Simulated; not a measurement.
# ScAsS: what a guessed cell relaxes into, part 2 of 2

Aim: relax a trial structure of ScAsS and see where it ends.

DFT PBE, scalar-relativistic, plane waves, PAW.

## 5. Spin check on a coarse mesh

Input file input.yaml:

```yaml
crystal:
  lattice:
    - [4.4710430595, 0.0, 0.0]
    - [-2.2355215298, 3.872036871, 0.0]
    - [0.0, 0.0, 3.2700601703]
  atoms:
    - { symbol: Sc, position: [0.6666666667, 0.3333333333, 0.0], spin: 1.0 }
    - { symbol: As, position: [0.0, 0.0, 0.5] }
    - { symbol: S, position: [0.3333333333, 0.6666666667, 0.5] }
basis:
  ecutwfc: 420
kpoints:
  mp_grid: { grid: [6, 6, 6] }
hamiltonian:
  xc: pbe
scf:
  occupations: { method: gaussian, width: 0.1 }
  lower_state_search: "off"
output:
  forces: true
  stress: true
  eigenvalues: true
  populations: true
magnetization:
  spin_polarized: true
```

Run with:

```console
dft run input.yaml --threads 1 --pin off --max-ram 2560MiB --backend cpu --events-out ev --progress --plain --runs-dir out
```

The log of the run (excerpt; [...] marks lines left out):

```text
[...]
SCF converged after 18 iterations
Magnetization: -0.0000 μB (16.0000 up, 16.0000 down)
Absolute magnetization: 0.0000 μB (∫|ρ↑−ρ↓|, with the PAW one-centre terms)
Spin contamination: 0.0000 ħ² per cell (⟨S²⟩ above its minimum at these occupations)
[...]
       -0.081574       0.000000      -0.000000
        0.000000      -0.081574       0.000000
       -0.000000       0.000000      -0.203846
  P = ⅓ Tr σ = -0.1223 GPa (-1.223 kbar)
--- Band table (eV; the first three rows and the last of 56) ---
[... band rows left out ...]
[...]
--- Löwdin populations: 3 sites ---
  site symbol       q [e]    m [muB]
     0     Sc     10.2858    -0.0000
     1     As     15.2313    -0.0000
     2      S      6.2717    -0.0000
  spilling = 0.006599 (of n_electrons = 32.000000)
```

Wall time 29 s (1 thread of Intel Xeon at 2.50GHz (Skylake/Cascade Lake), shared host); peak memory 0.41 GiB.

Per atom:

| atom | Löwdin electrons |
| --- | --- |
| Sc1 | 10.29 |
| As2 | 15.23 |
| S3 | 6.27 |

The Löwdin counts miss 0.21 of the 32 electrons, which the atomic orbitals do not span, so they are no charges.

The same cell is solved with trial moments on Sc. The largest site moment that stays is 0.00 μB and the cell's total 0.00 μB. The workflow keeps spin only above 0.25 μB on a site, so the next run goes without spin.

## 6. Full relaxation

The end of the coarse run is made exact in the group found at a tolerance of 0.06 Å and reduced to its primitive cell.

Input file input.yaml:

```yaml
crystal:
  lattice:
    - [4.4710430595, 0.0, 0.0]
    - [-2.2355215298, 3.872036871, 0.0]
    - [0.0, 0.0, 3.2700601703]
  atoms:
    - { symbol: Sc, position: [0.6666666667, 0.3333333333, 0.0] }
    - { symbol: As, position: [0.0, 0.0, 0.5] }
    - { symbol: S, position: [0.3333333333, 0.6666666667, 0.5] }
basis:
  ecutwfc: 420
kpoints:
  mp_grid: { grid: [12, 12, 14] }
hamiltonian:
  xc: pbe
scf:
  occupations: { method: gaussian, width: 0.1 }
output:
  forces: true
  stress: true
  eigenvalues: true
relax:
  adjacent_minimum: "off"
  f_tol: 0.01
  max_steps: 80
  cell: { stress_tol: 0.05 }
```

Run with:

```console
dft run input.yaml --threads 1 --pin off --max-ram 2560MiB --backend cpu --events-out ev --progress --plain --runs-dir out
```

The log of the run:

```text
Warning: RAYON_NUM_THREADS=1 ignored (pool sized by the plan → 1); use --threads N
[... 10 set-up lines as earlier in the session ...]
Crystal: 3 atoms, lattice volume = 56.611 Å³
Basis set: ecut = 420 eV, 1109 PW (Γ), exchange–correlation on 60×60×48 points (8 copies of the dense FFT grid, shifted against one another)
Bands: 20, of which v1, the nominal top of the filled ones, is band 16 counted from 1 (15 counted from 0)
[... 1 set-up line as earlier in the session ...]
Space group: P-6m2 (ITA 187), of the structure as read, at distance tolerance 3.8e-5 Å
k-points: 152 of 2016 (time reversal used)
[... 10 set-up lines as earlier in the session ...]
SCF iter   1: F=—  HF=-7895.302985 eV  |F-HF|=—  |Δ(HF+E_count)|=         —  Δρ=5.82e-3  dr2=2.14e-2  ethr=1.77e-3  ⟨swp⟩=5.0  Hψ=12842  notcnv=0
preconditioner: auto → none  [metal: Δε(μ)=0.019 eV  Ē_g=7.359 eV  σ=0.100 eV  W_gap=0.11  n_scr=8 (ndim 8)  ℏωp=18.5 eV  f_vac=0.000  D(μ)=1.91/eV (n_scr^D=8)  sad-step TF]
SCF iter   2: F=—  HF=-7895.299690 eV  |F-HF|=—  |Δ(HF+E_count)|=   3.29e-3  Δρ=3.45e-3  dr2=9.91e-3  ethr=6.69e-5  ⟨swp⟩=1.0  Hψ=4257  notcnv=0
SCF iter   3: F=—  HF=-7895.298335 eV  |F-HF|=—  |Δ(HF+E_count)|=   1.35e-3  Δρ=3.94e-4  dr2=9.94e-5  ethr=3.10e-5  ⟨swp⟩=2.0  Hψ=3693  notcnv=0
SCF iter   4: F=—  HF=-7895.298323 eV  |F-HF|=—  |Δ(HF+E_count)|=   1.21e-5  Δρ=1.10e-4  dr2=8.53e-6  ethr=3.11e-7  ⟨swp⟩=2.0  Hψ=5333  notcnv=0
SCF iter   5: F=—  HF=-7895.298321 eV  |F-HF|=—  |Δ(HF+E_count)|=   1.51e-6  Δρ=3.89e-5  dr2=9.89e-7  ethr=2.67e-8  ⟨swp⟩=2.0  Hψ=5337  notcnv=0
SCF iter   6: F=-7895.298322 eV  HF=-7895.298322 eV  |F-HF|=3.95e-9  |Δ(HF+E_count)|=   1.68e-7  Δρ=8.92e-6  dr2=3.83e-8  ethr=3.13e-10  ⟨swp⟩=2.7  Hψ=11707  notcnv=0
the search or the solves at the SCF's close seem to have found levels that the self-consistency loop had missed (the run counts 1). By its estimate they hold under 1e-12 electrons; where the run keeps them, the occupations were computed again with them
SCF 1 converged in 6 iterations: F = -7895.298322 eV  dr2 = 3.83e-8
relax step   1: F+E_penalty+E_count = -7895.29832150 eV  Δ(F+E_penalty+E_count) = +0.000e0 eV  max|allowed force component| = 4.934e-17 eV/Å  Δτ_max = 0.0000 Å  P = -0.209 GPa  Ω = 56.611 Å³  (6 SCF iters, dr2 threshold 1.00e-7 eV, accepted)
Crystal: 3 atoms, lattice volume = 55.821 Å³
Basis set: ecut = 420 eV, 1085 PW (Γ), exchange–correlation on 60×60×48 points (8 copies of the dense FFT grid, shifted against one another)
[... 2 set-up lines as earlier in the session ...]
iter 1 solved again at ethr=3.25e-5 eV; its pass at ethr=3.10e-3 eV (dr2=1.04e-2 eV) is discarded
SCF iter   1: F=—  HF=-7895.302664 eV  |F-HF|=—  |Δ(HF+E_count)|=         —  Δρ=2.79e-3  dr2=1.04e-2  ethr=3.25e-5  ⟨swp⟩=1.0  Hψ=18107  notcnv=0
preconditioner: auto → none  [metal: Δε(μ)=0.010 eV  Ē_g=7.301 eV  σ=0.100 eV  W_gap=0.06  n_scr=8 (ndim 8)  ℏωp=18.6 eV  f_vac=0.000  D(μ)=2.00/eV (n_scr^D=20)]
SCF iter   2: F=—  HF=-7895.300856 eV  |F-HF|=—  |Δ(HF+E_count)|=   1.81e-3  Δρ=4.98e-4  dr2=1.60e-4  ethr=3.25e-5  ⟨swp⟩=2.0  Hψ=3466  notcnv=0
SCF iter   3: F=—  HF=-7895.300846 eV  |F-HF|=—  |Δ(HF+E_count)|=   9.97e-6  Δρ=2.12e-4  dr2=2.27e-5  ethr=4.99e-7  ⟨swp⟩=2.0  Hψ=5166  notcnv=0
SCF iter   4: F=—  HF=-7895.300848 eV  |F-HF|=—  |Δ(HF+E_count)|=   1.79e-6  Δρ=5.36e-5  dr2=9.90e-7  ethr=7.10e-8  ⟨swp⟩=2.8  Hψ=4965  notcnv=0
iter 5 did not close the SCF: its close was put off for the readings that it lacked (scf_convergence_deferred on its scf_iter line)
SCF iter   5: F=-7895.300848 eV  HF=-7895.300848 eV  |F-HF|=2.34e-8  |Δ(HF+E_count)|=   3.63e-7  Δρ=1.03e-5  dr2=3.20e-8  ethr=3.09e-9  ⟨swp⟩=2.0  Hψ=5311  notcnv=0
SCF iter   6: F=-7895.300848 eV  HF=-7895.300848 eV  |F-HF|=2.83e-10  |Δ(HF+E_count)|=   2.75e-8  Δρ=1.39e-6  dr2=5.28e-10  ethr=1.00e-10  ⟨swp⟩=2.0  Hψ=9247  notcnv=0
the search or the solves at the SCF's close seem to have found levels that the self-consistency loop had missed (the run counts 1). By its estimate they hold under 1e-12 electrons; where the run keeps them, the occupations were computed again with them
SCF 2 converged in 6 iterations: F = -7895.300848 eV  dr2 = 5.28e-10
relax step   2: F+E_penalty+E_count = -7895.30084798 eV  Δ(F+E_penalty+E_count) = -2.526e-3 eV  max|allowed force component| = 6.630e-17 eV/Å  Δτ_max = 0.0000 Å  P = +0.524 GPa  Ω = 55.821 Å³  energy of the carried Pulay correction = +9.667e-5 eV  (6 SCF iters, dr2 threshold 3.00e-7 eV, accepted)
Crystal: 3 atoms, lattice volume = 56.269 Å³
iter 1 solved again at ethr=7.89e-6 eV; its pass at ethr=3.10e-3 eV (dr2=2.53e-3 eV) is discarded
SCF iter   1: F=—  HF=-7895.302884 eV  |F-HF|=—  |Δ(HF+E_count)|=         —  Δρ=1.32e-3  dr2=2.46e-3  ethr=7.89e-6  ⟨swp⟩=2.1  Hψ=16933  notcnv=0
preconditioner: auto → none  [metal: Δε(μ)=0.006 eV  Ē_g=7.346 eV  σ=0.100 eV  W_gap=0.03  n_scr=8 (ndim 8)  ℏωp=18.5 eV  f_vac=0.000  D(μ)=1.88/eV (n_scr^D=8)]
SCF iter   2: F=—  HF=-7895.302468 eV  |F-HF|=—  |Δ(HF+E_count)|=   4.17e-4  Δρ=2.20e-4  dr2=3.87e-5  ethr=7.70e-6  ⟨swp⟩=2.0  Hψ=3453  notcnv=0
SCF iter   3: F=—  HF=-7895.302476 eV  |F-HF|=—  |Δ(HF+E_count)|=   8.35e-6  Δρ=9.48e-5  dr2=5.49e-6  ethr=1.21e-7  ⟨swp⟩=2.0  Hψ=5224  notcnv=0
iter 4 did not close the SCF: its close was put off for the readings that it lacked (scf_convergence_deferred on its scf_iter line)
SCF iter   4: F=-7895.302476 eV  HF=-7895.302476 eV  |F-HF|=1.09e-8  |Δ(HF+E_count)|=   1.04e-7  Δρ=2.50e-5  dr2=2.61e-7  ethr=1.72e-8  ⟨swp⟩=2.6  Hψ=4638  notcnv=0
iter 5 did not close the SCF: its close was put off for the readings that it lacked (scf_convergence_deferred on its scf_iter line)
SCF iter   5: F=-7895.302476 eV  HF=-7895.302476 eV  |F-HF|=4.56e-9  |Δ(HF+E_count)|=   6.22e-8  Δρ=4.72e-6  dr2=8.10e-9  ethr=8.15e-10  ⟨swp⟩=2.0  Hψ=5317  notcnv=0
SCF iter   6: F=-7895.302476 eV  HF=-7895.302476 eV  |F-HF|=1.02e-10  |Δ(HF+E_count)|=   5.99e-9  Δρ=8.52e-7  dr2=2.04e-10  ethr=2.53e-11  ⟨swp⟩=1.5  Hψ=9014  notcnv=0
SCF 3 converged in 6 iterations: F = -7895.302476 eV  dr2 = 2.04e-10
relax step   3: F+E_penalty+E_count = -7895.30247639 eV  Δ(F+E_penalty+E_count) = -1.628e-3 eV  max|allowed force component| = 4.933e-17 eV/Å  Δτ_max = 0.0000 Å  P = +0.039 GPa  Ω = 56.269 Å³  energy of the carried Pulay correction = +4.102e-5 eV  (6 SCF iters, dr2 threshold 3.00e-7 eV, accepted)
Crystal: 3 atoms, lattice volume = 56.343 Å³
iter 1 solved again at ethr=6.49e-8 eV; its pass at ethr=3.10e-3 eV (dr2=2.08e-5 eV) is discarded
SCF iter   1: F=—  HF=-7895.302521 eV  |F-HF|=—  |Δ(HF+E_count)|=         —  Δρ=1.56e-4  dr2=2.07e-5  ethr=6.49e-8  ⟨swp⟩=2.1  Hψ=16696  notcnv=0
preconditioner: auto → none  [metal: Δε(μ)=0.001 eV  Ē_g=7.312 eV  σ=0.100 eV  W_gap=0.01  n_scr=8 (ndim 8)  ℏωp=18.5 eV  f_vac=0.000  D(μ)=1.89/eV (n_scr^D=8)]
SCF iter   2: F=—  HF=-7895.302536 eV  |F-HF|=—  |Δ(HF+E_count)|=   1.48e-5  Δρ=5.53e-5  dr2=1.99e-6  ethr=6.48e-8  ⟨swp⟩=2.0  Hψ=3820  notcnv=0
iter 3 did not close the SCF: its close was put off for the readings that it lacked (scf_convergence_deferred on its scf_iter line)
SCF iter   3: F=-7895.302536 eV  HF=-7895.302536 eV  |F-HF|=1.23e-8  |Δ(HF+E_count)|=   3.20e-8  Δρ=1.61e-5  dr2=1.05e-7  ethr=6.21e-9  ⟨swp⟩=2.3  Hψ=4103  notcnv=0
iter 4 did not close the SCF: its close was put off for the readings that it lacked (scf_convergence_deferred on its scf_iter line)
SCF iter   4: F=-7895.302536 eV  HF=-7895.302536 eV  |F-HF|=4.31e-9  |Δ(HF+E_count)|=   2.16e-8  Δρ=5.22e-6  dr2=8.01e-9  ethr=3.28e-10  ⟨swp⟩=2.0  Hψ=5326  notcnv=0
iter 5 did not close the SCF: its close was put off for the readings that it lacked (scf_convergence_deferred on its scf_iter line)
SCF iter   5: F=-7895.302536 eV  HF=-7895.302536 eV  |F-HF|=1.26e-10  |Δ(HF+E_count)|=   6.74e-9  Δρ=9.07e-7  dr2=3.04e-10  ethr=2.50e-11  ⟨swp⟩=2.0  Hψ=5296  notcnv=0
SCF iter   6: F=-7895.302536 eV  HF=-7895.302536 eV  |F-HF|=9.09e-13  |Δ(HF+E_count)|=  2.19e-10  Δρ=1.73e-7  dr2=1.44e-11  ethr=1.00e-12  ⟨swp⟩=1.6  Hψ=9188  notcnv=0
SCF 4 converged in 6 iterations: F = -7895.302536 eV  dr2 = 1.44e-11
relax step   4: F+E_penalty+E_count = -7895.30253608 eV  Δ(F+E_penalty+E_count) = -5.969e-5 eV  max|allowed force component| = 3.469e-17 eV/Å  Δτ_max = 0.0000 Å  P = -0.111 GPa  Ω = 56.343 Å³  energy of the carried Pulay correction = +3.112e-5 eV  (6 SCF iters, dr2 threshold 1.06e-7 eV, accepted)
Crystal: 3 atoms, lattice volume = 56.270 Å³
iter 1 solved again at ethr=8.33e-8 eV; its pass at ethr=3.10e-3 eV (dr2=2.67e-5 eV) is discarded
SCF iter   1: F=—  HF=-7895.302568 eV  |F-HF|=—  |Δ(HF+E_count)|=         —  Δρ=1.33e-4  dr2=2.60e-5  ethr=8.33e-8  ⟨swp⟩=2.1  Hψ=16578  notcnv=0
preconditioner: auto → none  [metal: Δε(μ)=0.008 eV  Ē_g=7.314 eV  σ=0.100 eV  W_gap=0.04  n_scr=8 (ndim 8)  ℏωp=18.5 eV  f_vac=0.000  D(μ)=1.90/eV (n_scr^D=8)]
SCF iter   2: F=—  HF=-7895.302582 eV  |F-HF|=—  |Δ(HF+E_count)|=   1.41e-5  Δρ=3.32e-5  dr2=1.12e-6  ethr=8.12e-8  ⟨swp⟩=2.0  Hψ=3354  notcnv=0
SCF iter   3: F=—  HF=-7895.302581 eV  |F-HF|=—  |Δ(HF+E_count)|=   2.19e-7  Δρ=9.51e-6  dr2=6.29e-8  ethr=3.50e-9  ⟨swp⟩=2.0  Hψ=3491  notcnv=0
iter 4 did not close the SCF: its close was put off for the readings that it lacked (scf_convergence_deferred on its scf_iter line)
SCF iter   4: F=-7895.302581 eV  HF=-7895.302581 eV  |F-HF|=1.16e-9  |Δ(HF+E_count)|=   3.06e-9  Δρ=2.78e-6  dr2=4.01e-9  ethr=1.97e-10  ⟨swp⟩=2.3  Hψ=5301  notcnv=0
iter 5 did not close the SCF: its close was put off for the readings that it lacked (scf_convergence_deferred on its scf_iter line)
SCF iter   5: F=-7895.302581 eV  HF=-7895.302581 eV  |F-HF|=3.55e-11  |Δ(HF+E_count)|=  7.11e-10  Δρ=6.63e-7  dr2=1.73e-10  ethr=1.25e-11  ⟨swp⟩=2.0  Hψ=5324  notcnv=0
SCF iter   6: F=-7895.302581 eV  HF=-7895.302581 eV  |F-HF|=1.82e-12  |Δ(HF+E_count)|=  1.03e-10  Δρ=1.33e-7  dr2=6.37e-12  ethr=1.00e-12  ⟨swp⟩=1.1  Hψ=9158  notcnv=0
SCF 5 converged in 6 iterations: F = -7895.302581 eV  dr2 = 6.37e-12
relax step   5: F+E_penalty+E_count = -7895.30258148 eV  Δ(F+E_penalty+E_count) = -4.540e-5 eV  max|allowed force component| = 4.626e-17 eV/Å  Δτ_max = 0.0000 Å  P = +0.000 GPa  Ω = 56.270 Å³  energy of the carried Pulay correction = +4.049e-5 eV  (6 SCF iters, dr2 threshold 6.12e-8 eV, accepted)
[... 1 set-up line as earlier in the session ...]
iter 1 solved again at ethr=3.82e-8 eV; its pass at ethr=3.10e-3 eV (dr2=1.22e-5 eV) is discarded
SCF iter   1: F=—  HF=-7895.302526 eV  |F-HF|=—  |Δ(HF+E_count)|=         —  Δρ=1.23e-5  dr2=1.10e-8  ethr=3.82e-8  ⟨swp⟩=3.0  Hψ=20897  notcnv=0
preconditioner: auto → none  [metal: Δε(μ)=0.009 eV  Ē_g=7.316 eV  σ=0.100 eV  W_gap=0.05  n_scr=8 (ndim 8)  ℏωp=18.5 eV  f_vac=0.000  D(μ)=1.89/eV (n_scr^D=8)]
SCF iter   2: F=—  HF=-7895.302543 eV  |F-HF|=—  |Δ(HF+E_count)|=   1.74e-5  Δρ=6.01e-6  dr2=2.77e-9  ethr=3.45e-11  ⟨swp⟩=2.0  Hψ=5504  notcnv=0
SCF iter   3: F=—  HF=-7895.302543 eV  |F-HF|=—  |Δ(HF+E_count)|=   6.71e-9  Δρ=1.42e-6  dr2=2.17e-10  ethr=8.66e-12  ⟨swp⟩=2.0  Hψ=4428  notcnv=0
iter 4 did not close the SCF: its close was put off for the readings that it lacked (scf_convergence_deferred on its scf_iter line)
SCF iter   4: F=-7895.302543 eV  HF=-7895.302543 eV  |F-HF|=3.64e-12  |Δ(HF+E_count)|=  4.32e-10  Δρ=2.17e-7  dr2=1.02e-11  ethr=1.00e-12  ⟨swp⟩=2.0  Hψ=5246  notcnv=0
iter 5 did not close the SCF: its close was put off for the readings that it lacked (scf_convergence_deferred on its scf_iter line)
SCF iter   5: F=-7895.302543 eV  HF=-7895.302543 eV  |F-HF|=0.00e0  |Δ(HF+E_count)|=  8.19e-12  Δρ=6.02e-8  dr2=9.12e-13  ethr=1.00e-12  ⟨swp⟩=1.0  Hψ=3040  notcnv=0
iter 6 did not close the SCF: its close was put off for the readings that it lacked (scf_convergence_deferred on its scf_iter line)
SCF iter   6: F=-7895.302543 eV  HF=-7895.302543 eV  |F-HF|=2.73e-12  |Δ(HF+E_count)|=  1.82e-12  Δρ=1.01e-8  dr2=2.57e-14  ethr=1.00e-12  ⟨swp⟩=1.0  Hψ=3040  notcnv=0
iter 7 did not close the SCF: its close was put off for the readings that it lacked (scf_convergence_deferred on its scf_iter line)
SCF iter   7: F=-7895.302543 eV  HF=-7895.302543 eV  |F-HF|=0.00e0  |Δ(HF+E_count)|=  1.82e-12  Δρ=2.29e-9  dr2=1.78e-15  ethr=1.00e-12  ⟨swp⟩=1.0  Hψ=3040  notcnv=0
SCF iter   8: F=-7895.302543 eV  HF=-7895.302543 eV  |F-HF|=2.73e-12  |Δ(HF+E_count)|=  1.82e-12  Δρ=2.24e-10  dr2=2.60e-17  ethr=1.00e-12  ⟨swp⟩=2.0  Hψ=8570  notcnv=0
SCF 6 converged in 8 iterations: F = -7895.302543 eV  dr2 = 2.60e-17
relax step   6: F+E_penalty+E_count = -7895.30254293 eV  Δ(F+E_penalty+E_count) = +3.854e-5 eV  max|allowed force component| = 5.166e-17 eV/Å  Δτ_max = 0.0000 Å  P = -0.000 GPa  Ω = 56.270 Å³  stress off target by 6.54e-3 GPa  SCF on the basis re-selected at this cell (its energy is not comparable with the rows above)  (8 SCF iters)
basis re-selected at this cell: Δ(F+E_penalty+E_count) = +3.854e-5 eV, ΔP = -0.000 GPa vs the last step (what re-selecting the basis moved, of the pressure what is left beyond the Pulay correction that the steps carried, after the strain that the cell walked since its last selection, with what the two solves' SCF thresholds leave and, on support functions, any second-order correction that the steps lacked; it is no measure of the basis error at this ecutwfc). This SCF's stress stands 6.54e-3 GPa from its target on what of the cell is left free (relax.cell.stress_tol is 5.00e-2 GPa) and its largest allowed force component is 5.17e-17 eV/Å (relax.f_tol is 1.00e-2 eV/Å): within both
SCF converged after 8 iterations
Free energy (F): -7895.302543 eV
Harris-Foulkes:  -7895.302543 eV  (|F-HF|=2.73e-12)
Internal energy: -7895.293075 eV  (E = F + TS)
E sigma→0 (E₀):  -7895.297809 eV
Entropy (-TS):   -0.009468 eV (-3.156 meV/atom)
Fermi energy:    11.445257 eV
--- Per-component energies (eV) ---
  E_band       = -348.956352
  E_kinetic    = 471.100999
  E_local      = -2550.766836  (includes V_loc(G=0)·N_el)
  E_nonlocal   = -559.168283
  E_hartree    = 1237.587871
  E_xc         = -282.025388
  E_vxc        = -297.686732  (∫ρ·V_xc dr)
  E_paw        = -3389.983587  (= ΣΔE_a)
  E_vpaw       = 112.388741  (= ΣTr[D̂ρ^β])
  E_aug_tail   = 0.000018  (compensation charges beyond the density's cutoff)
  E_ewald      = -2822.037867
  E_smearing   = -0.009468  (= −TS)
  E_closure    = -0.000000  (closes the sum)
  Σ components = -7895.302543   (vs F -7895.302543, Δ=0.00e0)
--- Forces (eV/Å), atoms counted from 1 ---
  atom   1  Sc    -0.00000000     0.00000000     0.00000000
  atom   2  As     0.00000000     0.00000000    -0.00000000
  atom   3  S     -0.00000000    -0.00000000     0.00000000
  max |Σ_I F_I| component: 9.95e-17 eV/Å
--- Stress (GPa, compression-positive) ---
       -0.003362      -0.000000       0.000000
       -0.000000      -0.003362      -0.000000
        0.000000      -0.000000       0.006535
  P = ⅓ Tr σ = -0.0001 GPa (-0.001 kbar)
--- Band table (eV; the first three rows and the last of 152) ---
  k-point 0: bands = ["-38.8913", "-24.4330", "-24.4330", "-24.4066", "-24.4066", "-24.4052", "-17.5004", "-17.5004", "-17.3990", "-3.7698", "2.1246", "5.8751", "5.8751", "9.7501", "10.1272", "10.1272", "10.5711", "13.3435", "13.3435", "13.9941"]
  k-point 1: bands = ["-38.8901", "-24.4330", "-24.4330", "-24.4068", "-24.4068", "-24.4044", "-17.4990", "-17.4990", "-17.4110", "-3.7259", "2.1690", "5.9196", "5.9196", "9.2479", "10.0753", "10.0753", "10.7944", "13.4140", "13.4140", "13.9331"]
  k-point 2: bands = ["-38.8870", "-24.4329", "-24.4329", "-24.4075", "-24.4075", "-24.4023", "-17.4952", "-17.4952", "-17.4445", "-3.5987", "2.2989", "6.0494", "6.0494", "8.2654", "9.9393", "9.9393", "11.1938", "13.1670", "13.4913", "13.4913"]
  k-point 151: bands = ["-38.8680", "-24.4323", "-24.4322", "-24.4115", "-24.4110", "-24.3894", "-17.6305", "-17.4815", "-17.4802", "-1.7801", "0.5396", "5.5311", "6.2877", "7.0275", "9.6771", "10.2425", "11.9798", "13.3042", "13.4091", "13.6188"]
--- Relaxed structure (5 steps of the walk, 5 accepted, 1 SCFs on fresh bases) ---
  F+E_penalty+E_count = -7895.30254293 eV   max|allowed force component| = 5.166e-17 eV/Å   (the final SCF, on the basis selected at the relaxed cell)
  cell:  # Å, volume = 56.2702 Å³
    - [4.487100969186538, 2.8971267306991766e-11, 7.890778941648102e-19]
    - [-2.2435504846183587, 3.8859434286468324, -3.9453894708681984e-19]
    - [5.771208549356892e-19, -2.187777840377011e-33, 3.227126178063703]
  atoms:
    - { symbol: Sc, position: [0.6666666666666665, 0.3333333333333333, -9.62964972193618e-35] }
    - { symbol: As, position: [-6.018531076210112e-35, -5.416073728404894e-34, 0.5] }
    - { symbol: S, position: [0.3333333333333333, 0.6666666666666666, 0.5] }
```

It took 3.7 min on 1 thread of Intel Xeon at 2.50GHz (Skylake/Cascade Lake), shared host; peak memory 0.53 GiB.

The steps of the relaxation:

```
step  energy from step 1 (eV/cell)  largest force component (eV/Å)  pressure (GPa)  volume (Å³)
   1                        0.0000                          0.0000           -0.21        56.61
   2                       -0.0025                          0.0000            0.52        55.82
   3                       -0.0042                          0.0000            0.04        56.27
   4                       -0.0042                          0.0000           -0.11        56.34
   5                       -0.0043                          0.0000            0.00        56.27
   6                       -0.0042                          0.0000            0.00        56.27
```

Step 1 is the start. Step 6 repeats the geometry before it on a plane-wave basis chosen anew for that cell, so its energy need not be comparable with the rows above.

|  | before | after | change |
| --- | --- | --- | --- |
| a (Å) | 4.471 | 4.487 | +0.4 % |
| b (Å) | 4.471 | 4.487 | +0.4 % |
| c (Å) | 3.270 | 3.227 | -1.3 % |
| volume (Å³/atom) | 18.87 | 18.76 | -0.6 % |
| shortest distance (Å) | 2.581 | 2.591 | +0.4 % |
| space group (0.01 Å) | P-6m2 | P-6m2 | same |

Forces and stress were held to the start's 12 operations: a distortion of lower symmetry was not tested.

## 7. What came out

This closing draws on all 2 parts. Changes of volume or cell count from the first structure of part 1.

| quantity | value |
| --- | --- |
| symmetry at the end (tolerance 0.05 Å) | space group P-6m2 (No. 187) |
| conventional cell | a = 4.487 Å, b = 4.487 Å, c = 3.227 Å, α = 90.00°, β = 90.00°, γ = 120.00° |
| volume | 18.76 Å³/atom |
| energy over the elements | -0.43 eV/atom |
| gap on the mesh | none (metal) |

**Reading.** The space group P-6m2 (No. 187) is kept, and the volume per atom shrinks by 18.6 % from the first guess. It lies below the elements, which doesn't yet make it stable: competing phases were not computed in this session. No finished test with a distortion of lower symmetry is shown, so the end may be a saddle point. Other magnetic orders were not searched.
